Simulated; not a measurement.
# CuS (Cmcm): seeking the equilibrium cell, part 2 of 3

Where does the pressure of CuS (Cmcm) vanish?

DFT r²SCAN, scalar-relativistic, plane waves, PAW.

### Step 3. Another level, run 2

input.yaml reads:

```yaml
crystal:
  lattice:
    - [1.8862800601, -3.3288427899, 0.0]
    - [1.8862800601, 3.3288427899, 0.0]
    - [0.0, 0.0, 16.3719449046]
  atoms:
    - { symbol: Cu, position: [0.6071083653, 0.3928916347, 0.75], spin: 1.0 }
    - { symbol: Cu, position: [0.3928916347, 0.6071083653, 0.25], spin: 1.0 }
    - { symbol: Cu, position: [0.657350301, 0.342649699, 0.1078928715], spin: 1.0 }
    - { symbol: Cu, position: [0.342649699, 0.657350301, 0.6078928715], spin: 1.0 }
    - { symbol: Cu, position: [0.342649699, 0.657350301, 0.8921071285], spin: 1.0 }
    - { symbol: Cu, position: [0.657350301, 0.342649699, 0.3921071285], spin: 1.0 }
    - { symbol: S, position: [0.721881146, 0.278118854, 0.25] }
    - { symbol: S, position: [0.278118854, 0.721881146, 0.75] }
    - { symbol: S, position: [0.9918209759, 0.0081790241, 0.0647972086] }
    - { symbol: S, position: [0.0081790241, 0.9918209759, 0.5647972086] }
    - { symbol: S, position: [0.0081790241, 0.9918209759, 0.9352027914] }
    - { symbol: S, position: [0.9918209759, 0.0081790241, 0.4352027914] }
basis:
  ecutwfc: 500
  ecutrho_ratio: 4
kpoints:
  mp_grid: { grid: [8, 8, 2] }
hamiltonian:
  xc: r2scan
scf:
  occupations: { method: gaussian, width: 0.05 }
output:
  forces: true
  stress: true
  eigenvalues: true
  populations: true
magnetization:
  spin_polarized: true
relax:
  f_tol: 0.02
  max_steps: 40
  cell: { stress_tol: 0.2, fix: [volume] }
```

Started as:

```
$ dft run input.yaml --threads 4 --pin off --max-ram 10240MiB --backend cpu --events-out ev --progress --plain --runs-dir out
```

Log:

```text
Warning: RAYON_NUM_THREADS=4 ignored (pool sized by the plan → 4); use --threads N
Engine: dft, x86_64-unknown-linux-gnu
Pseudopotentials: kind: paw
Pseudopotential: Cu, paw, valence charge 19, recommended cutoff 500 eV (meta_gga), Cu.paw
Pseudopotential: S, paw, valence charge 6, recommended cutoff 500 eV (meta_gga), S.paw
Functional definition: r2SCAN
  parameter k0 = 0.174
  parameter k1 = 0.065
  parameter a1 = 4.9479
  exchange = r2scan_x(k0 = k0, k1 = k1, a1 = a1)
  correlation = r2scan_c
Crystal: 12 atoms, lattice volume = 205.603 Å³
Basis set: ecut = 500 eV, 5133 PW (Γ), exchange–correlation on 120×120×480 points (64 copies of the dense FFT grid, shifted against one another)
Bands: 94, of which v1, the nominal top of the filled ones, is band 75 counted from 1 (74 counted from 0)
Symmetry: 8 space group operations
Space group: Cmcm (ITA 63), of the structure as read, at distance tolerance 5.9e-5 Å
Magnetic group: BNS 63.457 (UNI 555), of the structure as read, at distance tolerance 5.9e-5 Å
k-points: 42 of 128
Non-local potential: Cu, projectors of the file, l = 0: 3, l = 1: 2, l = 2: 3, l = 3: 1
Non-local potential: S, projectors of the file, l = 0: 2, l = 1: 2, l = 2: 2
PAW form: soft (Blöchl's): semilocal exchange-correlation on the pseudo side does not see the compensation charge
PAW frozen core: Cu, regenerated for the run's functional (the file was generated under x = pbe(κ = 0.804, μ = 0.2195149727645171), c = pbe(β = 0.06672455060314922))
PAW frozen core: S, regenerated for the run's functional (the file was generated under x = pbe(κ = 0.804, μ = 0.2195149727645171), c = pbe(β = 0.06672455060314922))
PAW one-centre angular grid: Cu, 590 points (default); XC on 160 Gauss nodes
PAW one-centre angular grid: S, 302 points (default); XC on 160 Gauss nodes
Initial density: superposition of atomic densities (chi_scale 0.1, normalization cell)
Starting moments: Σ|m| = 6 μB on 6 of 12 sites
Initial wavefunctions: pseudopotential atomic-orbital guess
Functional: x = r2scan, c = r2scan; τ floored in thin density (d = 2e-4 eV/Å³)
SCF iter   1: F=—  HF=-45228.256742 eV  |F-HF|=—  |Δ(HF+E_count)|=         —  Δρ=1.12e-1 (↑1.12e-1 ↓2.63e-2)  dr2=2.76e1  dr2_τ=1.11e-1  dr2_m=4.62e0  M=1.730 μB ∫|m|=2.592 μB  β_m=0.30  ethr=3.10e-3  ⟨swp⟩=5.9  Hψ=30163  notcnv=0  defer=54
preconditioner: auto → Kerker (q_TF=auto, 2.589 Å⁻¹)  [metal: Δε(μ)=0.013 eV  Ē_g=9.193 eV  σ=0.050 eV  W_gap=0.14  n_scr=66 (ndim 8)  ℏωp=26.2 eV  f_vac=0.007  D(μ)=8.14/eV (n_scr^D=66)]
spin=Collinear: Kerker preconditioning applied to the charge; magnetization (m = ρ↑ − ρ↓) channel mixes plain (no charge-response kernel on spin).
SCF iter   2: F=—  HF=-45225.658652 eV  |F-HF|=—  |Δ(HF+E_count)|=    2.60e0  Δρ=5.50e-2 (↑5.05e-2 ↓5.50e-2)  dr2=1.91e0  dr2_τ=6.23e-2  dr2_m=4.71e0  M=1.075 μB ∫|m|=1.486 μB  β_m=0.30  ethr=3.10e-3  ⟨swp⟩=2.3  Hψ=15611  notcnv=0  defer=990  κ⁻¹=1.0e0(r=1)
SCF iter   3: F=—  HF=-45225.410438 eV  |F-HF|=—  |Δ(HF+E_count)|=   2.48e-1  Δρ=4.79e-2 (↑4.79e-2 ↓3.23e-2)  dr2=1.83e0  dr2_τ=1.88e-2  dr2_m=2.75e0  M=0.854 μB ∫|m|=1.273 μB  β_m=0.30  ethr=1.27e-3  ⟨swp⟩=2.0  Hψ=12347  notcnv=0  defer=1000  κ⁻¹=1.7e-2(r=2)
SCF iter   4: F=—  HF=-45225.322552 eV  |F-HF|=—  |Δ(HF+E_count)|=   8.79e-2  Δρ=3.31e-2 (↑3.31e-2 ↓3.00e-2)  dr2=3.94e-1  dr2_τ=1.28e-2  dr2_m=1.78e0  M=0.674 μB ∫|m|=1.007 μB  β_m=0.30  ethr=1.22e-3  ⟨swp⟩=2.3  Hψ=9345  notcnv=0  defer=1000  κ⁻¹=1.5e-2(r=3)
SCF iter   5: F=—  HF=-45225.439439 eV  |F-HF|=—  |Δ(HF+E_count)|=   1.17e-1  Δρ=2.99e-2 (↑2.07e-2 ↓2.99e-2)  dr2=1.60e-1  dr2_τ=8.22e-3  dr2_m=1.19e0  M=0.451 μB ∫|m|=0.749 μB  β_m=0.30  ethr=2.63e-4  ⟨swp⟩=2.2  Hψ=13481  notcnv=0  defer=993  κ⁻¹=3.7e-4(r=4)
SCF iter   6: F=—  HF=-45225.596038 eV  |F-HF|=—  |Δ(HF+E_count)|=   1.57e-1  Δρ=2.47e-2 (↑1.50e-2 ↓2.47e-2)  dr2=1.75e-1  dr2_τ=4.58e-3  dr2_m=7.38e-1  M=0.330 μB ∫|m|=0.588 μB  β_m=0.38  ethr=1.07e-4  ⟨swp⟩=2.5  Hψ=10654  notcnv=0  defer=993
Mixer restart at iter 6: flushing history
spin-set hold released at iteration 6 (site moments contracting): the magnetisation degrees of freedom join the quasi-Newton model from the next iteration; the mixer history was flushed
SCF iter   7: F=—  HF=-45225.639407 eV  |F-HF|=—  |Δ(HF+E_count)|=   4.34e-2  Δρ=1.59e-2 (↑1.20e-2 ↓1.59e-2)  dr2=4.86e-2  dr2_τ=2.39e-3  dr2_m=3.64e-1  M=0.242 μB ∫|m|=0.477 μB  β_m=0.43  ethr=1.07e-4  ⟨swp⟩=2.0  Hψ=8648  notcnv=0  defer=993  κ⁻¹=1.0e0(r=1)
SCF iter   8: F=—  HF=-45225.675463 eV  |F-HF|=—  |Δ(HF+E_count)|=   3.61e-2  Δρ=3.59e-3 (↑2.02e-3 ↓3.59e-3)  dr2=1.39e-2  dr2_τ=1.37e-4  dr2_m=1.39e-2  M=0.074 μB ∫|m|=0.226 μB  β_m=0.30  ethr=3.24e-5  ⟨swp⟩=2.0  Hψ=12574  notcnv=0  defer=993  κ⁻¹=5.6e-2(r=2)
SCF iter   9: F=—  HF=-45225.685563 eV  |F-HF|=—  |Δ(HF+E_count)|=   1.01e-2  Δρ=7.83e-4 (↑7.83e-4 ↓5.25e-4)  dr2=4.40e-3  dr2_τ=7.40e-6  dr2_m=3.42e-4  M=0.038 μB ∫|m|=0.148 μB  β_m=0.30  ethr=9.30e-6  ⟨swp⟩=1.5  Hψ=9387  notcnv=0  defer=993  κ⁻¹=1.3e-3(r=3)
SCF iter  10: F=—  HF=-45225.700940 eV  |F-HF|=—  |Δ(HF+E_count)|=   1.54e-2  Δρ=6.70e-4 (↑6.70e-4 ↓4.03e-4)  dr2=2.33e-3  dr2_τ=4.80e-6  dr2_m=1.42e-4  M=0.019 μB ∫|m|=0.088 μB  β_m=0.31  ethr=2.93e-6  ⟨swp⟩=2.0  Hψ=13295  notcnv=0  defer=993  κ⁻¹=1.3e-3(r=4)
SCF iter  11: F=—  HF=-45225.704630 eV  |F-HF|=—  |Δ(HF+E_count)|=   3.69e-3  Δρ=5.81e-4 (↑5.81e-4 ↓5.61e-4)  dr2=2.31e-3  dr2_τ=4.85e-6  dr2_m=4.53e-5  M=-0.011 μB ∫|m|=0.025 μB  β_m=1.20  ethr=1.55e-6  ⟨swp⟩=2.0  Hψ=13496  notcnv=0  defer=993  κ⁻¹=1.3e-4(r=5)
SCF iter  12: F=—  HF=-45225.704359 eV  |F-HF|=—  |Δ(HF+E_count)|=   2.70e-4  Δρ=4.86e-4 (↑2.84e-4 ↓4.86e-4)  dr2=1.25e-3  dr2_τ=1.61e-6  dr2_m=2.28e-5  M=-0.011 μB ∫|m|=0.033 μB  β_m=0.30  ethr=1.54e-6  ⟨swp⟩=1.2  Hψ=7262  notcnv=0  defer=993  κ⁻¹=1.2e-4(r=6)
SCF iter  13: F=—  HF=-45225.704645 eV  |F-HF|=—  |Δ(HF+E_count)|=   2.86e-4  Δρ=2.47e-4 (↑1.22e-4 ↓2.47e-4)  dr2=2.98e-4  dr2_τ=1.20e-6  dr2_m=2.73e-5  M=-0.009 μB ∫|m|=0.036 μB  β_m=0.30  ethr=8.31e-7  ⟨swp⟩=1.8  Hψ=8839  notcnv=0  defer=993  κ⁻¹=1.4e-5(r=7)
SCF iter  14: F=—  HF=-45225.706034 eV  |F-HF|=—  |Δ(HF+E_count)|=   1.39e-3  Δρ=3.03e-4 (↑3.03e-4 ↓1.96e-4)  dr2=3.12e-4  dr2_τ=7.73e-7  dr2_m=1.54e-5  M=-0.002 μB ∫|m|=0.017 μB  β_m=0.31  ethr=1.98e-7  ⟨swp⟩=2.0  Hψ=13405  notcnv=0  defer=991  κ⁻¹=2.0e-6(r=8)
SCF iter  15: F=—  HF=-45225.706117 eV  |F-HF|=—  |Δ(HF+E_count)|=   8.33e-5  Δρ=2.20e-4 (↑2.20e-4 ↓2.05e-4)  dr2=2.59e-4  dr2_τ=4.49e-7  dr2_m=4.53e-6  M=-0.001 μB ∫|m|=0.009 μB  β_m=0.38  ethr=1.98e-7  ⟨swp⟩=1.9  Hψ=10306  notcnv=0  defer=981  κ⁻¹=3.2e-6(r=8)
SCF iter  16: F=—  HF=-45225.706026 eV  |F-HF|=—  |Δ(HF+E_count)|=   9.05e-5  Δρ=5.67e-5 (↑3.24e-5 ↓5.67e-5)  dr2=7.83e-6  dr2_τ=3.61e-8  dr2_m=6.00e-7  M=-0.002 μB ∫|m|=0.006 μB  β_m=0.30  ethr=1.72e-7  ⟨swp⟩=2.1  Hψ=10168  notcnv=0  defer=981  κ⁻¹=1.2e-5(r=8)
SCF iter  17: F=—  HF=-45225.705916 eV  |F-HF|=—  |Δ(HF+E_count)|=   1.10e-4  Δρ=2.82e-5 (↑2.49e-5 ↓2.82e-5)  dr2=2.32e-6  dr2_τ=1.64e-8  dr2_m=1.16e-7  M=-0.000 μB ∫|m|=0.002 μB  β_m=0.62  ethr=5.22e-9  ⟨swp⟩=2.0  Hψ=13199  notcnv=0  defer=981  κ⁻¹=4.4e-5(r=8)
SCF iter  18: F=—  HF=-45225.705914 eV  |F-HF|=—  |Δ(HF+E_count)|=   2.06e-6  Δρ=9.59e-6 (↑8.36e-6 ↓9.59e-6)  dr2=1.43e-7  dr2_τ=1.27e-9  dr2_m=1.10e-7  M=0.001 μB ∫|m|=0.002 μB  β_m=0.30  ethr=1.55e-9  ⟨swp⟩=2.0  Hψ=13190  notcnv=0  defer=981  κ⁻¹=8.1e-6(r=8)
SCF iter  19: F=—  HF=-45225.705919 eV  |F-HF|=—  |Δ(HF+E_count)|=   4.77e-6  Δρ=8.00e-6 (↑4.34e-6 ↓8.00e-6)  dr2=5.81e-8  dr2_τ=7.75e-10  dr2_m=5.94e-8  M=0.001 μB ∫|m|=0.002 μB  β_m=0.30  ethr=6.67e-11  ⟨swp⟩=10.6  Hψ=37875  notcnv=0  κ⁻¹=6.7e-6(r=8)
SCF iter  20: F=—  HF=-45225.705923 eV  |F-HF|=—  |Δ(HF+E_count)|=   4.17e-6  Δρ=5.44e-6 (↑2.48e-6 ↓5.44e-6)  dr2=2.49e-8  dr2_τ=3.85e-10  dr2_m=2.44e-8  M=0.000 μB ∫|m|=0.001 μB  β_m=0.45  ethr=3.87e-11  ⟨swp⟩=4.5  Hψ=24785  notcnv=0  κ⁻¹=1.2e-6(r=8)
SCF iter  21: F=—  HF=-45225.705924 eV  |F-HF|=—  |Δ(HF+E_count)|=   9.34e-7  Δρ=1.93e-6 (↑1.04e-6 ↓1.93e-6)  dr2=6.61e-9  dr2_τ=5.60e-11  dr2_m=1.31e-9  M=-0.000 μB ∫|m|=0.000 μB  β_m=1.20  ethr=1.66e-11  ⟨swp⟩=4.5  Hψ=24942  notcnv=0  κ⁻¹=7.2e-7(r=8)
SCF iter  22: F=-45225.705924 eV  HF=-45225.705924 eV  |F-HF|=2.37e-8  |Δ(HF+E_count)|=   3.42e-8  Δρ=5.82e-7 (↑3.27e-7 ↓5.82e-7)  dr2=1.52e-9  dr2_τ=1.48e-11  dr2_m=1.18e-10  M=-0.000 μB ∫|m|=0.000 μB  ethr=4.41e-12  ⟨swp⟩=3.1  Hψ=20073  notcnv=0
WARN: the starting moments were not kept: the SCF closed with an absolute magnetisation of 1.0e-4 μB, where they sum to 6 μB in size (6 sites). That is at most 0.1 of that sum. Measured as dr2_m measures the in/out step, that magnetisation stands 2.9e-9 eV from none, at or under the dr2_threshold of 1.0e-7 eV: it is no larger than a step whose dr2_m would equal this threshold. The system may hold no moment; this SCF shows only that its start led to no more than that. To try another start: raise the starting moments (crystal.atoms[].spin, magnetization.per_species, magnetization.initial_magnetization, or on a non-collinear deck that types none of these the spinor_matrix: blocks that start its atoms; where the total moment is fixed, keep their sum and leave initial_magnetization as it is; typed ones take the place of any that the run laid by itself, positive ones on a crystal's lanthanoids without a Hubbard term where scf.initial_density.shell_occupations: [] is typed) or, if the notice of its spin-set hold's release reads "site moments contracting" or "site moments show no strong build", lengthen the hold (scf.mixing.spin_hold: { on: { confirm: 4 } }). Each may lead to a state that holds a moment. A second SCF, from the converged charge density, with the starting moments and any scf.initial_density.shell_occupations laid on it anew, would have followed, and was not run: the deck does not ask for one (magnetization.retry_lost_moments is false, the default). To let it run, set magnetization.retry_lost_moments: true and run the deck again, where that key's refused combinations let it; where memory then withholds it, that run's warning says so.
SCF 1 converged in 22 iterations: F = -45225.705924 eV  dr2 = 1.52e-9
relax step   1: F+E_penalty+E_count = -45225.70592394 eV  Δ(F+E_penalty+E_count) = +0.000e0 eV  max|allowed force component| = 1.579e-1 eV/Å  Δτ_max = 0.0000 Å  P = -2.315 GPa  Ω = 205.603 Å³  fix = [volume]  reactions: volume -2.315 GPa  (22 SCF iters, dr2 threshold 1.00e-7 eV, accepted)
[... from here on, the SCF cycles and remarks between the steps are left out ...]
relax step   2: F+E_penalty+E_count = -45225.71305145 eV  Δ(F+E_penalty+E_count) = -7.128e-3 eV  max|allowed force component| = 8.009e-2 eV/Å  Δτ_max = 0.0151 Å  P = -2.198 GPa  Ω = 205.603 Å³  energy of the carried Pulay correction = -3.928e-17 eV  fix = [volume]  reactions: volume -2.198 GPa  (10 SCF iters, dr2 threshold 1.20e-6 eV, accepted)
relax step   3: F+E_penalty+E_count = -45225.71946714 eV  Δ(F+E_penalty+E_count) = -6.416e-3 eV  max|allowed force component| = 5.027e-2 eV/Å  Δτ_max = 0.0493 Å  P = -2.004 GPa  Ω = 205.603 Å³  fix = [volume]  reactions: volume -2.004 GPa  (14 SCF iters, dr2 threshold 4.01e-7 eV, accepted)
relax step   4: F+E_penalty+E_count = -45225.72458789 eV  Δ(F+E_penalty+E_count) = -5.121e-3 eV  max|allowed force component| = 1.292e-2 eV/Å  Δτ_max = 0.0809 Å  P = -1.940 GPa  Ω = 205.603 Å³  fix = [volume]  reactions: volume -1.940 GPa  (15 SCF iters, dr2 threshold 1.58e-7 eV, accepted)
relax step   5: F+E_penalty+E_count = -45225.72615278 eV  Δ(F+E_penalty+E_count) = -1.565e-3 eV  max|allowed force component| = 1.471e-2 eV/Å  Δτ_max = 0.0675 Å  P = -1.865 GPa  Ω = 205.603 Å³  energy of the carried Pulay correction = -1.309e-17 eV  fix = [volume]  reactions: volume -1.865 GPa  (13 SCF iters, accepted)
relax step   6: F+E_penalty+E_count = -45225.72692895 eV  Δ(F+E_penalty+E_count) = -7.762e-4 eV  max|allowed force component| = 6.888e-3 eV/Å  Δτ_max = 0.0671 Å  P = -1.809 GPa  Ω = 205.603 Å³  energy of the carried Pulay correction = -3.928e-17 eV  fix = [volume]  reactions: volume -1.809 GPa  (13 SCF iters, accepted)
relax step   7: F+E_penalty+E_count = -45225.72727788 eV  Δ(F+E_penalty+E_count) = -3.489e-4 eV  max|allowed force component| = 7.447e-3 eV/Å  Δτ_max = 0.0655 Å  P = -1.787 GPa  Ω = 205.603 Å³  fix = [volume]  reactions: volume -1.787 GPa  (13 SCF iters, accepted)
relax step   8: F+E_penalty+E_count = -45225.72731008 eV  Δ(F+E_penalty+E_count) = -3.221e-5 eV  max|allowed force component| = 7.430e-3 eV/Å  Δτ_max = 0.0000 Å  P = -1.788 GPa  Ω = 205.603 Å³  fix = [volume]  reactions: volume -1.788 GPa  stress off target by 3.71e-2 GPa on what of the cell is left free  SCF on the basis re-selected at this cell (its energy is not comparable with the rows above)  (5 SCF iters)
basis re-selected at this cell: Δ(F+E_penalty+E_count) = -3.221e-5 eV, ΔP = -0.001 GPa vs the last step (what re-selecting the basis moved, of the pressure what is left beyond the Pulay correction that the steps carried, after the strain that the cell walked since its last selection, with what the two solves' SCF thresholds leave and, on support functions, any second-order correction that the steps lacked; it is no measure of the basis error at this ecutwfc). The dense FFT grid was sized anew with the basis: this SCF ran on 30×30×125 points, the steps before it on 30×30×120, so part of this shift can come from that change (see relax.cell in the input reference). This SCF's stress stands 3.71e-2 GPa from its target on what of the cell is left free (relax.cell.stress_tol is 2.00e-1 GPa) and its largest allowed force component is 7.43e-3 eV/Å (relax.f_tol is 2.00e-2 eV/Å): within both
SCF converged after 5 iterations
Stability not checked: this state was not tested for a lower state beside it, because the mixer in use, unlike msr1, does not test its closes by its own steps (another_mixer; see scf.mixing.algorithm and scf.lower_state_search)
Magnetization: -0.0000 μB (75.0000 up, 75.0000 down)
Absolute magnetization: 0.0000 μB (∫|ρ↑−ρ↓|, with the PAW one-centre terms)
Spin contamination: 0.0000 ħ² per cell (⟨S²⟩ above its minimum at these occupations)
Per-site moments (μB) at R_I (Å): [(1.2299973466211908e-7, 0.9027752905649938), (1.229997346690424e-7, 0.9027752905649938), (-2.986540685915758e-8, 0.9487824775746897), (-2.986540674641846e-8, 0.9487824775746895), (-2.986540661169234e-8, 0.9487824775746894), (-2.986540685726673e-8, 0.9487824775746895), (6.676065798699472e-8, 0.9027752905649938), (6.676065811405573e-8, 0.9027752905649938), (-2.8318373120646224e-8, 0.8703922749101088), (-2.831837322339299e-8, 0.8703922749101084), (-2.8318373220570336e-8, 0.8703922749101088), (-2.8318373135644514e-8, 0.8703922749101084)]
Free energy (F): -45225.727310 eV
Harris-Foulkes:  -45225.727310 eV  (|F-HF|=8.29e-10)
Internal energy: -45225.723642 eV  (E = F + TS)
E sigma→0 (E₀):  -45225.725476 eV
Entropy (-TS):   -0.003668 eV (-0.306 meV/atom)
Fermi energy:    8.958637 eV
--- Per-component energies (eV) ---
  E_band       = -3082.831576
  E_kinetic    = 2435.941024
  E_local      = -33749.151473  (includes V_loc(G=0)·N_el)
  E_nonlocal   = 2575.574585
  E_hartree    = 14953.487454
  E_xc         = -1045.967128
  E_vxc        = -1303.948619  (∫ρ·V_xc dr)
  E_paw        = -13752.861737  (= ΣΔE_a)
  E_vpaw       = -3027.219023  (= ΣTr[D̂ρ^β])
  E_aug_tail   = 0.000902  (compensation charges beyond the density's cutoff)
  E_vtau       = 78.996726  (kinetic-family band-sum trace: ∫τ·v_τ [+ j·A + Jᵃ·Aᵃ] dr)
  E_ewald      = -16640.282020
  E_core_change = -2.465248  (= ΣΔE_core)
  E_smearing   = -0.003668  (= −TS)
  E_closure    = 0.000000  (closes the sum)
  Σ components = -45225.727310   (vs F -45225.727310, Δ=0.00e0)
--- Forces (eV/Å), atoms counted from 1 ---
  atom   1  Cu     0.00000000    -0.00742983     0.00000000
  atom   2  Cu     0.00000000     0.00742983     0.00000000
  atom   3  Cu    -0.00000000    -0.00349223     0.00641236
  atom   4  Cu     0.00000000     0.00349223     0.00641236
  atom   5  Cu     0.00000000     0.00349223    -0.00641236
  atom   6  Cu    -0.00000000    -0.00349223    -0.00641236
  atom   7  S      0.00000000    -0.00530392     0.00000000
  atom   8  S      0.00000000     0.00530392     0.00000000
  atom   9  S      0.00000000     0.00346123    -0.00252797
  atom  10  S      0.00000000    -0.00346123    -0.00252797
  atom  11  S      0.00000000    -0.00346123     0.00252797
  atom  12  S      0.00000000     0.00346123     0.00252797
  max |Σ_I F_I| component: 8.67e-19 eV/Å
--- Stress (GPa, compression-positive) ---
       -1.825583       0.000000       0.000000
        0.000000      -1.773165       0.000000
        0.000000       0.000000      -1.766638
  P = ⅓ Tr σ = -1.7885 GPa (-17.885 kbar)
--- Band table (eV; the first three rows and the last of 84) ---
  k-point 0 ↑: bands = ["-107.0348", "-107.0348", "-107.0211", "-107.0211", "-107.0211", "-107.0211", "-62.9424", "-62.9424", "-62.9364", "-62.9364", "-62.8819", "-62.8819", "-62.8819", "-62.8819", "-62.8810", "-62.8810", "-62.8810", "-62.8810", "-62.8259", "-62.8259", "-62.8259", "-62.8259", "-62.7440", "-62.7440", "-7.5833", "-7.5629", "-5.7250", "-5.6050", "-4.1631", "-3.9988", "1.7733", "2.2311", "3.6237", "3.9743", "3.9792", "3.9796", "3.9888", "4.0062", "4.0127", "4.0147", "4.0250", "4.0789", "4.9325", "4.9374", "4.9432", "4.9453", "6.4140", "6.4503", "6.4530", "6.4873", "6.4937", "6.5150", "6.5694", "6.5717", "6.5756", "6.6131", "6.6157", "6.6530", "6.6729", "6.6768", "6.6913", "6.8396", "7.2261", "8.0648", "8.1902", "8.1954", "8.2319", "8.2340", "9.3441", "9.3628", "9.6346", "9.6518", "9.6760", "9.6766", "9.9418", "9.9546", "9.9573", "11.3306", "11.3589", "11.5057", "12.2135", "12.8984", "13.4793", "14.2216", "14.7880", "15.2998", "15.3070", "15.5465", "15.6198", "15.8487", "15.8720", "15.9565", "16.0386", "16.1215"]
[... 3 lines left out ...]
--- Relaxed structure (7 steps of the walk, 7 accepted, 1 SCFs on fresh bases) ---
  F+E_penalty+E_count = -45225.72731008 eV   max|allowed force component| = 7.430e-3 eV/Å   (the final SCF, on the basis selected at the relaxed cell)
  cell:  # Å, volume = 205.6031 Å³
    - [1.8966240390041302, -3.288347612053238, 0.0]
    - [1.8966240390041302, 3.288347612053238, 0.0]
    - [0.0, 0.0, 16.48317092809393]
  atoms:
    - { symbol: Cu, position: [0.6587069887541321, 0.3412930112458678, 0.75] }
    - { symbol: Cu, position: [0.3412930112458678, 0.6587069887541321, 0.25] }
    - { symbol: Cu, position: [0.6656020315195044, 0.33439796848049563, 0.10672007287464474] }
    - { symbol: Cu, position: [0.33439796848049563, 0.6656020315195044, 0.6067200728746448] }
    - { symbol: Cu, position: [0.33439796848049563, 0.6656020315195044, 0.8932799271253553] }
    - { symbol: Cu, position: [0.6656020315195044, 0.33439796848049563, 0.39327992712535537] }
    - { symbol: S, position: [0.6740659442112662, 0.32593405578873386, 0.25] }
    - { symbol: S, position: [0.32593405578873386, 0.6740659442112662, 0.75] }
    - { symbol: S, position: [0.9992140681095389, 0.0007859318904610557, 0.06400517728344594] }
    - { symbol: S, position: [0.0007859318904610557, 0.9992140681095389, 0.564005177283446] }
    - { symbol: S, position: [0.0007859318904610557, 0.9992140681095389, 0.935994822716554] }
    - { symbol: S, position: [0.9992140681095389, 0.0007859318904610557, 0.4359948227165541] }
--- Löwdin populations: 12 sites ---
  site symbol       q [e]    m [muB]
     0     Cu     18.3672     0.0000
     1     Cu     18.3672     0.0000
     2     Cu     18.3397    -0.0000
     3     Cu     18.3397    -0.0000
     4     Cu     18.3397    -0.0000
     5     Cu     18.3397    -0.0000
     6      S      6.7548     0.0000
     7      S      6.7548     0.0000
     8      S      6.3135    -0.0000
     9      S      6.3135    -0.0000
    10      S      6.3135    -0.0000
    11      S      6.3135    -0.0000
  spilling = 0.007621 (of n_electrons = 150.000000)
```

Run time: 4.4 min. Hardware: 4 threads of Intel Xeon 6975P-C (Granite Rapids), shared host; peak memory 2.2 GiB.

Relaxation path:

```csv
step,energy from step 1 (meV/atom),largest force component (eV/Å),pressure (GPa),volume (Å³/atom)
1,0.0,0.158,-2.31,17.134
2,-0.6,0.080,-2.20,17.134
3,-1.1,0.050,-2.00,17.134
4,-1.6,0.013,-1.94,17.134
5,-1.7,0.015,-1.87,17.134
6,-1.8,0.007,-1.81,17.134
7,-1.8,0.007,-1.79,17.134
8,-1.8,0.007,-1.79,17.134
```

Step 1 is the start. Step 8 repeats the geometry before it on a plane-wave basis chosen anew for the final cell, which leaves the energy as it was.

This gives: volume 17.134 Å³/atom, pressure -1.79 GPa, no gap, no moment left.

(Continued in part 3 of 3.)
